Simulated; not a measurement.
# WS2: shifting one sublattice, part 2 of 2

The task, for WS2: map the energy as every W atom is pushed off its site.

DFT PBEsol, scalar-relativistic, plane waves, PAW. The steps go on from the part before.

## (6) x = -0.050 Å

input.yaml reads:

```yaml
crystal:
  lattice:
    - [1.5790003843, 0.9116362969, 6.16333]
    - [-1.5790003843, 0.9116362969, 6.16333]
    - [0.0, -1.8232725938, 6.16333]
  atoms:
    - { symbol: W, position: [0.005222244, 0.005222244, -0.0156918288] }
    - { symbol: S, position: [0.7503, 0.7503, 0.7503] }
    - { symbol: S, position: [0.581, 0.581, 0.581] }
basis:
  ecutwfc: 420
kpoints:
  mp_grid: { grid: [12, 12, 12] }
hamiltonian:
  xc: pbesol
scf:
  occupations: { method: gaussian, width: 0.05 }
output:
  forces: true
  stress: true
  eigenvalues: true
```

Launch:

```bash
> dft run input.yaml --threads 1 --pin off --max-ram 2560MiB --backend cpu --events-out ev --progress --plain --runs-dir out
```

Standard output:

```text
Warning: RAYON_NUM_THREADS=1 ignored (pool sized by the plan → 1); use --threads N
basis.fft_grid_basis auto: the FFT boxes are laid along the combinations [[1, 0, -1], [0, 1, -1], [0, 0, 1]] of the cell's own vectors, 3.158, 3.158 and 6.427 Å long. The dense box has 24×24×45 points. Along the cell's own vectors, as sized, it would have 45×45×45, 3.52 times as many. basis.fft_grid_basis: typed keeps the cell's own vectors: state it where this run's energies or levels are differenced outside the engine with another run's, or held beside a run that keeps those vectors.
Engine: dft, x86_64-unknown-linux-gnu
Pseudopotentials: kind: paw
Pseudopotential: W, paw, valence charge 14, recommended cutoff 420 eV (normal), W.paw
Pseudopotential: S, paw, valence charge 6, recommended cutoff 420 eV (normal), S.paw
Functional definition: PBEsol
  exchange = pbesol_x
  correlation = pbesol_c
Crystal: 3 atoms, lattice volume = 53.232 Å³
Basis set: ecut = 420 eV, 1011 PW (Γ), FFT grids on a1−a3, a2−a3, a3, exchange–correlation on 48×48×90 points (8 copies of the dense FFT grid, shifted against one another)
Bands: 17, of which v1, the nominal top of the filled ones, is band 13 counted from 1 (12 counted from 0)
Symmetry: 2 space group operations
Space group: Cm (ITA 8), of the structure as read, at distance tolerance 3.8e-5 Å
k-points: 476 of 1728 (time reversal used)
Non-local potential: W, projectors of the file, l = 0: 3, l = 1: 2, l = 2: 2, l = 3: 1
Non-local potential: S, projectors of the file, l = 0: 2, l = 1: 2, l = 2: 2
PAW form: soft (Blöchl's): semilocal exchange-correlation on the pseudo side does not see the compensation charge
PAW frozen core: W, regenerated for the run's functional, and the local potential with it (the file was generated under x = pbe(κ = 0.804, μ = 0.2195149727645171), c = pbe(β = 0.06672455060314922))
PAW frozen core: S, regenerated for the run's functional, and the local potential with it (the file was generated under x = pbe(κ = 0.804, μ = 0.2195149727645171), c = pbe(β = 0.06672455060314922))
PAW one-centre angular grid: W, 590 points (default); XC on 64 Gauss nodes
PAW one-centre angular grid: S, 110 points (default); XC on 64 Gauss nodes
Initial density: superposition of atomic densities (neutral atoms: chi_scale 0, normalization atom), corrected by the library's trained network
Initial wavefunctions: pseudopotential atomic-orbital guess
Functional: x = pbesol(κ = 0.804, μ = 0.12345679012345678), c = pbesol(β = 0.046)
SCF iter   1: F=—  HF=-12029.058498 eV  |F-HF|=—  |Δ(HF+E_count)|=         —  Δρ=8.29e-3  dr2=5.76e-2  ethr=1.77e-3  ⟨swp⟩=5.9  Hψ=46524  notcnv=0
preconditioner: auto → none  [insulator: Δε(μ)=0.952 eV  Ē_g=8.785 eV  σ=0.050 eV  W_gap=1.00  n_scr=16 (ndim 8)  ℏωp=21.6 eV  f_vac=0.015  D(μ)=0.00/eV (n_scr^D=0)  ε∞_Penn≈7.0]
SCF iter   2: F=—  HF=-12029.076993 eV  |F-HF|=—  |Δ(HF+E_count)|=   1.85e-2  Δρ=9.29e-3  dr2=1.59e-1  ethr=2.22e-4  ⟨swp⟩=3.4  Hψ=19094  notcnv=0  recentre
SCF iter   3: F=—  HF=-12029.051625 eV  |F-HF|=—  |Δ(HF+E_count)|=   2.54e-2  Δρ=3.61e-3  dr2=5.85e-3  ethr=2.22e-4  ⟨swp⟩=3.0  Hψ=14201  notcnv=0
SCF iter   4: F=—  HF=-12029.052634 eV  |F-HF|=—  |Δ(HF+E_count)|=   1.01e-3  Δρ=1.03e-3  dr2=1.80e-4  ethr=2.25e-5  ⟨swp⟩=2.1  Hψ=12505  notcnv=0
SCF iter   5: F=—  HF=-12029.052878 eV  |F-HF|=—  |Δ(HF+E_count)|=   2.44e-4  Δρ=2.18e-4  dr2=1.16e-5  ethr=6.91e-7  ⟨swp⟩=2.0  Hψ=11591  notcnv=0
SCF iter   6: F=—  HF=-12029.052883 eV  |F-HF|=—  |Δ(HF+E_count)|=   4.73e-6  Δρ=9.24e-5  dr2=1.72e-5  ethr=4.47e-8  ⟨swp⟩=2.1  Hψ=12693  notcnv=0
SCF iter   7: F=-12029.052880 eV  HF=-12029.052880 eV  |F-HF|=6.98e-8  |Δ(HF+E_count)|=   3.06e-6  Δρ=1.54e-5  dr2=5.41e-8  ethr=3.85e-10  ⟨swp⟩=5.9  Hψ=46430  notcnv=0
SCF 1 converged in 7 iterations: F = -12029.052880 eV  dr2 = 5.41e-8
SCF converged after 7 iterations
Free energy (F): -12029.052880 eV
Harris-Foulkes:  -12029.052880 eV  (|F-HF|=6.98e-8)
Internal energy: -12029.052880 eV  (E = F + TS)
E sigma→0 (E₀):  -12029.052880 eV
Fermi energy:    12.126137 eV
--- Per-component energies (eV) ---
  E_band       = -189.018757
  E_kinetic    = 666.645537
  E_local      = -1759.565714  (includes V_loc(G=0)·N_el)
  E_nonlocal   = 60.356270
  E_hartree    = 697.963123
  E_xc         = -458.684379
  E_vxc        = -414.977714  (∫ρ·V_xc dr)
  E_paw        = -9604.510261  (= ΣΔE_a)
  E_vpaw       = -137.402991  (= ΣTr[D̂ρ^β])
  E_aug_tail   = -0.000064  (compensation charges beyond the density's cutoff)
  E_ewald      = -1631.603082
  E_core_change = 0.345691  (= ΣΔE_core)
  E_smearing   = -0.000000  (= −TS)
  E_closure    = 0.000000  (closes the sum)
  Σ components = -12029.052880   (vs F -12029.052880, Δ=0.00e0)
--- Forces (eV/Å), atoms counted from 1 ---
  atom   1  W      0.00000000    -0.81550236     0.45279847
  atom   2  S      0.00000000     0.39541469    -0.28189103
  atom   3  S      0.00000000     0.42009321    -0.17096493
  max |Σ_I F_I| component: 5.75e-5 eV/Å
--- Stress (GPa, compression-positive) ---
       -0.086514      -0.000000      -0.000000
       -0.000000      -1.756827      -0.085664
       -0.000000      -0.085664       0.229765
  P = ⅓ Tr σ = -0.5379 GPa (-5.379 kbar)
--- Band table (eV; the first three rows and the last of 476) ---
  k-point 0: bands = ["-62.8874", "-27.1947", "-27.0129", "-27.0026", "-4.0177", "-2.0010", "3.9542", "8.0612", "8.1469", "9.1753", "9.5328", "10.1238", "10.3888", "13.6556", "14.0546", "14.0814", "14.2382"]
  k-point 1: bands = ["-62.8861", "-27.1902", "-27.0276", "-27.0187", "-3.8986", "-1.9643", "4.1001", "7.7622", "8.2626", "9.0044", "9.0299", "10.2258", "10.4856", "13.6482", "13.8508", "13.9715", "14.2646"]
  k-point 2: bands = ["-62.8826", "-27.1779", "-27.0954", "-27.0345", "-3.5587", "-1.8591", "4.4961", "7.0700", "8.1930", "8.5327", "8.6498", "10.1073", "10.4296", "13.1886", "13.7728", "13.9065", "14.6989"]
  k-point 475: bands = ["-62.8874", "-27.1948", "-27.0129", "-27.0026", "-3.7915", "-2.4374", "5.0055", "7.7702", "8.0451", "8.1296", "9.2098", "9.5769", "11.6528", "13.7322", "13.9008", "14.1074", "14.1977"]
```

Wall time 85 s (1 thread of Intel Xeon at 2.50GHz (Skylake/Cascade Lake), shared host); peak memory 0.71 GiB.

## (7) The scan collected

All points in order; energies are free energies above the reference cell:

| x (Å) | ΔE (meV/cell) | force on the moved atoms (eV/Å) | pressure (GPa) | gap on the mesh (eV) |
| --- | --- | --- | --- | --- |
| -0.100 | 91.3 | 2.209 | 0.0 | 0.89 |
| -0.050 | 13.2 | 0.915 | -0.5 | 0.95 |
| 0.000 | 0.0 | -0.388 | -0.6 | 0.97 |
| 0.075 | 103.2 | -2.373 | 0.0 | 0.82 |

## (8) Outcome

The summary covers parts 1 to 2.

| quantity | value |
| --- | --- |
| force constant along x, from the points at -0.050, 0 and 0.075 Å | 26.22 eV/Å² |

In words: Near the site the force constant is 26.22 eV/Å². No sampled point lies below the undisturbed cell. The gap on the mesh stays between 0.82 and 0.97 eV. These runs have no spin-orbit coupling; with W it would split and shift bands.
